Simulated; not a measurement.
# NH₃Br (doublet): correlated methods under varied settings at distance N1–H4 along a hydrogen transfer = 1.145 Å

What do other methods and options give for NH₃Br (doublet) at this geometry, and how long do they take?

Method: the settings change from run to run; program: unnamed code, Gaussian basis.

5 further runs of the same task are left out: 2 for a mislabelled method, 2 that didn't finish, 1 set aside as unsound or not needed.

### Step 1. The system

The geometry derives from fragments relaxed apart (PBE0/def2-TZVP) and kept rigid, so it is no stationary point. A hydrogen atom is moved between rigid fragments. No spin-orbit coupling is included. The filled d shell of Br may be among the frozen orbitals whatever the setting's name suggests; the logs give the count.

5 atoms, charge 0, spin multiplicity 2.

Atoms are counted from 1 here; the program's logs count them from 0.

Bond lengths: N1–H2 1.012 Å, N1–H3 1.012 Å, N1–H4 1.145 Å, H4–Br5 1.706 Å. Angles: H2–N1–H3 107.1°, H2–N1–H4 107.1°, H3–N1–H4 107.1°, N1–H4–Br5 180.0°.

### Step 2. MP2 on UHF/STO-3G

File in.yaml:

```yaml
crystal:
  periodic: [false, false, false]
  atoms:
    - {symbol: N, position_ang: [-2.355829, -0.005881, -0.009153]}
    - {symbol: H, position_ang: [-2.653108, 0.961952, -0.009152]}
    - {symbol: H, position_ang: [-2.653108, -0.408181, 0.871107]}
    - {symbol: H, position_ang: [-1.210829, -0.005881, -0.009153]}
    - {symbol: Br, position_ang: [0.495171, -0.005880, -0.009153]}
basis:
  gaussian: {orbitals: STO-3G}
magnetization: {spin_polarized: true, initial_magnetization: 1}
correlation: {method: mp2, electrons: valence}
```

Launch:

```sh
> dft run in.yaml --threads 1 --pin off --events-out ev --progress --plain --max-ram 2393MiB
```

Log:

```text
Functional definition: HF
  name "HF"
  cite "Fock, Z. Phys. 61, 126 (1930) doi:10.1007/BF01340294"
  parent pbe
  exchange = exact_x
  correlation = 0
279 factors; integrals over basis functions are off by at most 3.2e-5 eV
mean field evaluation 1: about -70749.5589 eV, gradient 8.5e0 eV
mean field evaluation 2: about -70749.6010 eV, gradient 8.5e0 eV
mean field evaluation 4: about -70750.6360 eV, gradient 2.0e0 eV
mean field evaluation 8: about -70751.1667 eV, gradient 6.1e-1 eV
mean field evaluation 16: about -70751.1768 eV, gradient 1.9e-6 eV
mean field evaluation 32: about -70750.6052 eV, gradient 4.1e-1 eV
mean field evaluation 64: about -70750.5744 eV, gradient 2.5e-6 eV
mean field -70751.17677022 eV, -2600.0577894355 hartree, gradient 1.9e-6 eV, S^2 0.773468; 11 other end points of the search recorded, 0 dependent functions left out
10 core orbitals not correlated: weight in the atoms' cores, before any rotation towards them, 1.000 or more for the frozen orbitals, at most 0.000 for the correlated occupied ones
reference -70751.17677022 eV, -2600.0577894355 hartree; 13, 12 occupied and 3, 4 virtual orbitals, 279 factors
second order -1.43769748 eV of doubles, -0.00000000 eV of singles
Total energy: -70752.61446770 eV, -2600.1106238436 hartree
```

Wall time 0.6 s (1 thread of Arm Neoverse V2, shared host).

From the report: ⟨S²⟩ of the determinant 0.773 (pure doublet: 0.75).

### Step 3. NEVPT4(SD)(3,2)/STO-3G

in.yaml: that of step 2 with these lines changed.

```diff
@@ -10,3 +10,4 @@
   gaussian: {orbitals: STO-3G}
-magnetization: {spin_polarized: true, initial_magnetization: 1}
-correlation: {method: mp2, electrons: valence}
+magnetization: {spin_polarized: false, initial_magnetization: 1}
+correlation: {method: fic_nevpt4_sd, electrons: all, active_space: {window: {electrons: 3, orbitals: 2}}}
+accuracy: high
```

Same command.

Log:

```text
Functional definition: HF
  name "HF"
  cite "Fock, Z. Phys. 61, 126 (1930) doi:10.1007/BF01340294"
  parent pbe
  exchange = exact_x
  correlation = 0
340 factors; integrals over basis functions are off by at most 9.4e-8 eV
mean field evaluation 1: about -70749.5343 eV, gradient 9.8e0 eV
mean field evaluation 2: about -70749.5968 eV, gradient 9.8e0 eV
mean field evaluation 4: about -70749.1448 eV, gradient 2.0e1 eV
mean field evaluation 8: about -70750.5831 eV, gradient 3.7e-1 eV
mean field evaluation 16: about -70751.0073 eV, gradient 1.4e0 eV
mean field evaluation 32: about -70751.0258 eV, gradient 7.4e-4 eV
mean field evaluation 64: about -70750.7571 eV, gradient 2.6e0 eV
mean field evaluation 96: about -70750.9063 eV, gradient 3.6e0 eV
mean field evaluation 128: about -70750.6155 eV, gradient 4.2e-1 eV
mean field -70751.02582266 eV, -2600.0522422152 hartree, gradient 2.2e-8 eV, S^2 0.750000; 14 other end points of the search recorded, 0 dependent functions left out
reference -70751.02582266 eV, -2600.0522422152 hartree; 23, 22 occupied and 3, 4 virtual orbitals, 340 factors
state -70751.02582266 eV, -2600.0522422152 hartree
state -70751.02582266 eV, -2600.0522422152 hartree; corrected -70753.10294555 eV, -2600.1285750733 hartree
WARN: 1 active orbitals are nearly empty or full. The corrections depend on them more than the energy does, and are more stable in an active space without them
Total energy: -70753.10294555 eV, -2600.1285750733 hartree
```

Wall time 1.4 s (1 thread of Arm Neoverse V2, shared host).

From the report: 2 determinants; active occupations 2.00, 1.00. The report marks this result as in doubt.

### Step 4. CCSD on ROHF/6-31G

in.yaml: that of step 3 with these lines changed.

```diff
@@ -9,5 +9,5 @@
 basis:
-  gaussian: {orbitals: STO-3G}
+  gaussian: {orbitals: 6-31G}
 magnetization: {spin_polarized: false, initial_magnetization: 1}
-correlation: {method: fic_nevpt4_sd, electrons: all, active_space: {window: {electrons: 3, orbitals: 2}}}
+correlation: {method: ccsd, electrons: outside_noble_gas}
 accuracy: high
```

The command is unchanged.

Log:

```text
Functional definition: HF
  name "HF"
  cite "Fock, Z. Phys. 61, 126 (1930) doi:10.1007/BF01340294"
  parent pbe
  exchange = exact_x
  correlation = 0
788 factors; integrals over basis functions are off by at most 4.3e-9 eV
mean field evaluation 1: about -71514.6923 eV, gradient 1.7e1 eV
mean field evaluation 2: about -71514.6943 eV, gradient 1.7e1 eV
mean field evaluation 4: about -71515.4423 eV, gradient 3.8e0 eV
mean field evaluation 8: about -71515.4829 eV, gradient 7.1e-1 eV
mean field evaluation 16: about -71515.6221 eV, gradient 2.6e-2 eV
mean field evaluation 32: about -71515.4399 eV, gradient 2.1e-1 eV
mean field evaluation 64: about -71515.4598 eV, gradient 3.8e-3 eV
mean field evaluation 96: about -71515.1984 eV, gradient 1.5e0 eV
mean field evaluation 128: about -71515.3866 eV, gradient 4.5e0 eV
mean field evaluation 160: about -71515.0400 eV, gradient 1.5e0 eV
mean field evaluation 192: about -71515.0984 eV, gradient 7.0e-1 eV
mean field evaluation 224: about -71515.1121 eV, gradient 9.6e-1 eV
mean field evaluation 256: about -71515.0352 eV, gradient 1.6e0 eV
mean field evaluation 288: about -71515.4598 eV, gradient 1.8e-2 eV
mean field evaluation 320: about -71515.1173 eV, gradient 2.5e-1 eV
mean field -71515.62210924 eV, -2628.1506374849 hartree, gradient 3.3e-8 eV, S^2 0.750000; 17 other end points of the search recorded, 0 dependent functions left out
mean field evaluation 352: about -71515.8290 eV, gradient 2.7e-3 eV
mean field evaluation 384: about -71515.0740 eV, gradient 3.6e-1 eV
determinant -71515.62210924 eV, -2628.1506374849 hartree, with singles and doubles -71520.49377914 eV, -2628.3296680516 hartree
determinant -71515.45984586 eV, -2628.1446744157 hartree, with singles and doubles -71520.45022291 eV, -2628.3280673896 hartree
determinant -71515.44316336 eV, -2628.1440613450 hartree, with singles and doubles -71520.48471787 eV, -2628.3293350560 hartree
determinant -71515.10198079 eV, -2628.1315231167 hartree, with singles and doubles -71519.67189139 eV, -2628.2994642339 hartree
determinant -71515.05022661 eV, -2628.1296211858 hartree, with singles and doubles -71519.57538864 eV, -2628.2959178230 hartree
determinant -71515.62210924 eV, -2628.1506374849 hartree, with singles and doubles -71520.50567906 eV, -2628.3301053656 hartree
determinant -71515.45984586 eV, -2628.1446744157 hartree, with singles and doubles -71520.49174185 eV, -2628.3295931825 hartree
determinant -71515.44316336 eV, -2628.1440613450 hartree, with singles and doubles -71520.49386368 eV, -2628.3296711582 hartree
15 core orbitals not correlated: weight in the atoms' cores, before any rotation towards them, 1.000 or more for the frozen orbitals, at most 0.000 for the correlated occupied ones
reference -71515.62210924 eV, -2628.1506374849 hartree; 8, 7 occupied and 21, 22 virtual orbitals, 788 factors
second order -4.23219743 eV of doubles, -0.08361375 eV of singles
cycle   1  -4.88356849 eV  change    1.3e-6 eV  update   2.2e-6
cycle   2  -4.88356684 eV  change    1.7e-6 eV  update   1.3e-6
cycle   3  -4.88356664 eV  change    2.0e-7 eV  update   5.6e-7
cycle   4  -4.88356682 eV  change   -1.9e-7 eV  update   2.9e-7
cycle   5  -4.88356680 eV  change    2.7e-8 eV  update   2.1e-7
cycle   6  -4.88356663 eV  change    1.7e-7 eV  update   1.6e-7
cycle   7  -4.88356647 eV  change    1.6e-7 eV  update   1.4e-7
cycle   8  -4.88356624 eV  change    2.3e-7 eV  update   1.0e-7
cycle   9  -4.88356613 eV  change    1.1e-7 eV  update   6.5e-8
cycle  10  -4.88356610 eV  change    3.0e-8 eV  update   4.6e-8
cycle  11  -4.88356614 eV  change   -4.3e-8 eV  update   2.8e-8
cycle  12  -4.88356595 eV  change    1.9e-7 eV  update   1.2e-7
cycle  13  -4.88356583 eV  change    1.2e-7 eV  update   6.9e-8
cycle  14  -4.88356581 eV  change    2.1e-8 eV  update   6.0e-8
cycle  15  -4.88356586 eV  change   -4.6e-8 eV  update   5.4e-8
cycle  16  -4.88356586 eV  change   -1.2e-9 eV  update   3.6e-8
cycle  17  -4.88356586 eV  change   -2.7e-9 eV  update   2.2e-8
cycle  18  -4.88356586 eV  change   -1.1e-9 eV  update   8.5e-9
cycle  19  -4.88356586 eV  change    1.4e-9 eV  update   2.7e-9
cycle  20  -4.88356586 eV  change    1.2e-9 eV  update   1.0e-9
Total energy: -71520.50567510 eV, -2628.3301052200 hartree
```

Wall time 8.5 s (1 thread of Arm Neoverse V2, shared host).

From the report: correlation -4.8836 eV; T1 0.049; largest double amplitude 0.04.

### Step 5. MP2 on ROHF/cc-pVDZ

in.yaml: that of step 4 with these lines changed.

```diff
@@ -9,5 +9,6 @@
 basis:
-  gaussian: {orbitals: 6-31G}
+  gaussian: {orbitals: cc-pVDZ, point_charges: [{charge: -0.50, position_ang: [5.433, -0.480, 0.428]}]}
 magnetization: {spin_polarized: false, initial_magnetization: 1}
-correlation: {method: ccsd, electrons: outside_noble_gas}
-accuracy: high
+hamiltonian: {pseudopotentials: {relativity: none}}
+correlation: {method: mp2, electrons: outside_noble_gas}
+scf: {lower_state_search: off}
```

Launched as before.

Log:

```text
Functional definition: HF
  name "HF"
  cite "Fock, Z. Phys. 61, 126 (1930) doi:10.1007/BF01340294"
  parent pbe
  exchange = exact_x
  correlation = 0
these checks for a lower state are left out or cut short: stability, starts, cluster_reference, orbital_swaps, neighbouring_geometries, increment
581 factors; integrals over basis functions are off by at most 1.4e-3 eV
mean field evaluation 1: about -71524.4148 eV, gradient 2.0e1 eV
mean field evaluation 2: about -71524.4156 eV, gradient 2.0e1 eV
mean field evaluation 4: about -71525.3794 eV, gradient 3.9e0 eV
mean field evaluation 8: about -71525.5419 eV, gradient 3.7e-1 eV
mean field -71525.54405455 eV, -2628.5152622496 hartree, gradient 4.4e-6 eV, S^2 0.750000; 0 other end points of the search recorded, 0 dependent functions left out
15 core orbitals not correlated: weight in the atoms' cores, before any rotation towards them, 1.000 or more for the frozen orbitals, at most 0.000 for the correlated occupied ones
reference -71525.54405455 eV, -2628.5152622496 hartree; 8, 7 occupied and 33, 34 virtual orbitals, 581 factors
second order -8.15751861 eV of doubles, -0.10863912 eV of singles
Total energy: -71533.81021228 eV, -2628.8190379432 hartree
Checks for a lower state left out: stability, starts, cluster_reference, orbital_swaps, neighbouring_geometries, increment
```

Wall time 0.54 s (1 thread of Arm Neoverse V2, shared host).

### Step 6. BCCD on UHF/STO-3G

File in.yaml:

```yaml
crystal:
  periodic: [false, false, false]
  atoms:
    - {symbol: N, position_ang: [-2.355829, -0.005881, -0.009153]}
    - {symbol: H, position_ang: [-2.653108, 0.961952, -0.009152]}
    - {symbol: H, position_ang: [-2.653108, -0.408181, 0.871107]}
    - {symbol: H, position_ang: [-1.210829, -0.005881, -0.009153]}
    - {symbol: Br, position_ang: [0.495171, -0.005880, -0.009153]}
basis:
  gaussian: {orbitals: STO-3G}
magnetization: {spin_polarized: true, initial_magnetization: 1}
correlation: {method: bccd, electrons: outside_noble_gas}
```

Launched as before.

Log:

```text
Functional definition: HF
  name "HF"
  cite "Fock, Z. Phys. 61, 126 (1930) doi:10.1007/BF01340294"
  parent pbe
  exchange = exact_x
  correlation = 0
279 factors; integrals over basis functions are off by at most 3.2e-5 eV
mean field evaluation 1: about -70749.5589 eV, gradient 8.5e0 eV
mean field evaluation 2: about -70749.6010 eV, gradient 8.5e0 eV
mean field evaluation 4: about -70750.6360 eV, gradient 2.0e0 eV
mean field evaluation 8: about -70751.1667 eV, gradient 6.1e-1 eV
mean field evaluation 16: about -70751.1768 eV, gradient 1.9e-6 eV
mean field evaluation 32: about -70750.5744 eV, gradient 1.7e-6 eV
mean field evaluation 64: about -70750.7158 eV, gradient 2.9e0 eV
mean field evaluation 96: about -70750.5744 eV, gradient 3.4e-4 eV
mean field evaluation 128: about -70748.5409 eV, gradient 6.1e-4 eV
mean field evaluation 160: about -70751.1421 eV, gradient 3.7e-1 eV
mean field evaluation 192: about -70750.5897 eV, gradient 5.1e-2 eV
mean field -70751.17677022 eV, -2600.0577894355 hartree, gradient 1.9e-6 eV, S^2 0.773468; 13 other end points of the search recorded, 0 dependent functions left out
determinant -70751.17677022 eV, -2600.0577894355 hartree, with singles and doubles -70753.19938569 eV, -2600.1321191830 hartree
determinant -70750.58822002 eV, -2600.0361606145 hartree, with singles and doubles -70752.44644409 eV, -2600.1044490897 hartree
determinant -70750.57439025 eV, -2600.0356523799 hartree, with singles and doubles -70752.42353410 eV, -2600.1036071631 hartree
determinant -70748.54092897 eV, -2599.9609240562 hartree, with singles and doubles -70750.75664711 eV, -2600.0423501960 hartree
15 core orbitals not correlated: weight in the atoms' cores, before any rotation towards them, 1.000 or more for the frozen orbitals, at most 0.000 for the correlated occupied ones
reference -70751.17677022 eV, -2600.0577894355 hartree; 8, 7 occupied and 3, 4 virtual orbitals, 279 factors
second order -1.43734460 eV of doubles, -0.00000000 eV of singles
cycle   1  -2.02141959 eV  change    1.2e-3 eV  update   7.3e-3
cycle   2  -2.01851569 eV  change    2.9e-3 eV  update   2.0e-3
cycle   3  -2.01739650 eV  change    1.1e-3 eV  update   1.3e-3
cycle   4  -2.01723414 eV  change    1.6e-4 eV  update   1.1e-3
cycle   5  -2.01733249 eV  change   -9.8e-5 eV  update   7.5e-4
cycle   6  -2.01741486 eV  change   -8.2e-5 eV  update   4.5e-4
cycle   7  -2.01752579 eV  change   -1.1e-4 eV  update   2.9e-4
cycle   8  -2.01744714 eV  change    7.9e-5 eV  update   1.8e-4
cycle   9  -2.01741581 eV  change    3.1e-5 eV  update   8.3e-5
cycle  10  -2.01743111 eV  change   -1.5e-5 eV  update   3.0e-5
cycle  11  -2.01743597 eV  change   -4.9e-6 eV  update   8.4e-6
Total energy: -70753.19420619 eV, -2600.1319288401 hartree
```

Wall time 1.1 s (1 thread of Arm Neoverse V2, shared host).

From the report: ⟨S²⟩ of the determinant 0.773 (pure doublet: 0.75); correlation -2.0174 eV; largest double amplitude 0.07.

### Step 7. CASSCF(1,4)/cc-pVDZ

in.yaml: that of step 6 with these lines changed.

```diff
@@ -9,4 +9,4 @@
 basis:
-  gaussian: {orbitals: STO-3G}
-magnetization: {spin_polarized: true, initial_magnetization: 1}
-correlation: {method: bccd, electrons: outside_noble_gas}
+  gaussian: {orbitals: cc-pVDZ}
+magnetization: {spin_polarized: false, initial_magnetization: 1}
+correlation: {active_space: {window: {electrons: 1, orbitals: 4}}}
```

Same command.

Log:

```text
Functional definition: HF
  name "HF"
  cite "Fock, Z. Phys. 61, 126 (1930) doi:10.1007/BF01340294"
  parent pbe
  exchange = exact_x
  correlation = 0
581 factors; integrals over basis functions are off by at most 1.4e-3 eV
mean field evaluation 1: about -71524.5455 eV, gradient 1.9e1 eV
mean field evaluation 2: about -71524.5463 eV, gradient 1.9e1 eV
mean field evaluation 4: about -71525.3875 eV, gradient 3.7e0 eV
mean field evaluation 8: about -71525.4561 eV, gradient 8.0e-1 eV
mean field evaluation 16: about -71525.5294 eV, gradient 2.5e-4 eV
mean field evaluation 32: about -71525.5294 eV, gradient 1.8e-6 eV
mean field evaluation 64: about -71524.9526 eV, gradient 3.1e-1 eV
mean field evaluation 96: about -71524.9637 eV, gradient 5.4e-1 eV
mean field -71525.52935108 eV, -2628.5147219070 hartree, gradient 2.1e-6 eV, S^2 0.750000; 12 other end points of the search recorded, 0 dependent functions left out
reference -71525.52935108 eV, -2628.5147219070 hartree; 23, 22 occupied and 33, 34 virtual orbitals, 581 factors
state -71525.52935108 eV, -2628.5147219070 hartree
Total energy: -71525.52935108 eV, -2628.5147219070 hartree
```

Run time: 5 s. Hardware: 1 thread of Arm Neoverse V2, shared host.

From the report: 4 determinants; active occupations 1.00, 0.00, 0.00, 0.00. With so small a space the active step adds no correlation: the energy is the mean field's.

### Step 8. BCCD(T) on UHF/cc-pVDZ

in.yaml: that of step 7 with these lines changed.

```diff
@@ -10,3 +10,3 @@
   gaussian: {orbitals: cc-pVDZ}
-magnetization: {spin_polarized: false, initial_magnetization: 1}
-correlation: {active_space: {window: {electrons: 1, orbitals: 4}}}
+magnetization: {spin_polarized: true, initial_magnetization: 1}
+correlation: {method: bccd_t, electrons: outside_noble_gas}
```

Launched as before.

Log:

```text
Functional definition: HF
  name "HF"
  cite "Fock, Z. Phys. 61, 126 (1930) doi:10.1007/BF01340294"
  parent pbe
  exchange = exact_x
  correlation = 0
581 factors; integrals over basis functions are off by at most 1.4e-3 eV
mean field evaluation 1: about -71524.5719 eV, gradient 1.4e1 eV
mean field evaluation 2: about -71524.5727 eV, gradient 1.4e1 eV
mean field evaluation 4: about -71525.7090 eV, gradient 2.2e0 eV
mean field evaluation 8: about -71525.7833 eV, gradient 2.9e-1 eV
mean field evaluation 16: about -71525.5138 eV, gradient 6.3e0 eV
mean field evaluation 32: about -71525.7978 eV, gradient 3.9e-4 eV
mean field evaluation 64: about -71525.0514 eV, gradient 7.4e-2 eV
mean field evaluation 96: about -71525.0058 eV, gradient 3.0e-2 eV
mean field evaluation 128: about -71525.0515 eV, gradient 8.3e-2 eV
mean field evaluation 160: about -71525.0057 eV, gradient 6.3e-2 eV
mean field evaluation 192: about -71525.0058 eV, gradient 2.0e-6 eV
mean field evaluation 224: about -71523.6411 eV, gradient 8.0e0 eV
mean field evaluation 256: about -71525.0058 eV, gradient 2.0e-6 eV
mean field -71525.79783755 eV, -2628.5245886029 hartree, gradient 9.5e-6 eV, S^2 0.790045; 15 other end points of the search recorded, 0 dependent functions left out
determinant -71525.79783755 eV, -2628.5245886029 hartree, with singles and doubles -71534.60954319 eV, -2628.8484128124 hartree
determinant -71525.05142384 eV, -2628.4971584049 hartree, with singles and doubles -71533.79720134 eV, -2628.8185597999 hartree
determinant -71525.00583953 eV, -2628.4954832127 hartree, with singles and doubles -71533.72206742 eV, -2628.8157986793 hartree
determinant -71523.47039114 eV, -2628.4390565248 hartree, with singles and doubles -71532.75604502 eV, -2628.7802980111 hartree
15 core orbitals not correlated: weight in the atoms' cores, before any rotation towards them, 1.000 or more for the frozen orbitals, at most 0.000 for the correlated occupied ones
reference -71525.79783755 eV, -2628.5245886029 hartree; 8, 7 occupied and 33, 34 virtual orbitals, 581 factors
second order -7.99158888 eV of doubles, -0.00000000 eV of singles
cycle   1  -8.80086453 eV  change    1.1e-2 eV  update   6.1e-3
cycle   2  -8.80371507 eV  change   -2.9e-3 eV  update   4.0e-3
cycle   3  -8.80221575 eV  change    1.5e-3 eV  update   3.5e-3
cycle   4  -8.80271093 eV  change   -5.0e-4 eV  update   2.7e-3
cycle   5  -8.80294435 eV  change   -2.3e-4 eV  update   1.6e-3
cycle   6  -8.80244968 eV  change    4.9e-4 eV  update   1.0e-3
cycle   7  -8.80175136 eV  change    7.0e-4 eV  update   7.5e-4
cycle   8  -8.80233166 eV  change   -5.8e-4 eV  update   5.5e-4
cycle   9  -8.80205553 eV  change    2.8e-4 eV  update   3.7e-4
cycle  10  -8.80209400 eV  change   -3.8e-5 eV  update   1.9e-4
cycle  11  -8.80223371 eV  change   -1.4e-4 eV  update   6.9e-5
cycle  12  -8.80218283 eV  change    5.1e-5 eV  update   2.7e-5
cycle  13  -8.80217833 eV  change    4.5e-6 eV  update   9.0e-6
perturbative correction -0.20541570 eV, -0.0075488876 hartree
Total energy: -71534.80543158 eV, -2628.8556115780 hartree
```

Wall time 8 s (1 thread of Arm Neoverse V2, shared host).

From the report: ⟨S²⟩ of the determinant 0.790 (pure doublet: 0.75); correlation -9.0076 eV; largest double amplitude 0.04.

### Step 9. All runs side by side

Where basis and cores are those of an earlier UCCSDT(Q)/cc-pVDZ run (-71534.8411 eV), and the state is the same kind, the miss against it is given. † marks a result that the program doubts.

| level | correlated | functions | energy (eV) | from UCCSDT(Q) (meV) | time |
| --- | --- | --- | --- | --- | --- |
| MP2 on UHF/STO-3G | valence | 26 | -70752.6145 |  | 0.6 s |
| NEVPT4(SD)(3,2)/STO-3G † | all | 26 | -70753.1029 |  | 1.4 s |
| CCSD on ROHF/6-31G | outside noble gas | 44 | -71520.5057 |  | 8.5 s |
| MP2 on ROHF/cc-pVDZ (beside a point charge) | outside noble gas | 56 | -71533.8102 |  | 0.54 s |
| BCCD on UHF/STO-3G | outside noble gas | 26 | -70753.1942 |  | 1.1 s |
| CASSCF(1,4)/cc-pVDZ |  | 56 | -71525.5294 | 9311.7 | 5 s |
| BCCD(T) on UHF/cc-pVDZ | outside noble gas | 56 | -71534.8054 | 35.7 | 8 s |

### Step 10. Outcome

| quantity | value |
| --- | --- |
| runs | 7 |
| quickest | MP2 on ROHF/cc-pVDZ (beside a point charge), 0.54 s |
| slowest | CCSD on ROHF/6-31G, 8.5 s |

In words: Total energies in different bases, with other cores or another treatment of relativity can't be set against each other. CCSD on ROHF/6-31G took 16 times as long as MP2 on ROHF/cc-pVDZ (beside a point charge); the jobs differ in more than the method. Hartree-Fock, CASSCF and CASCI lack dynamic correlation by design.
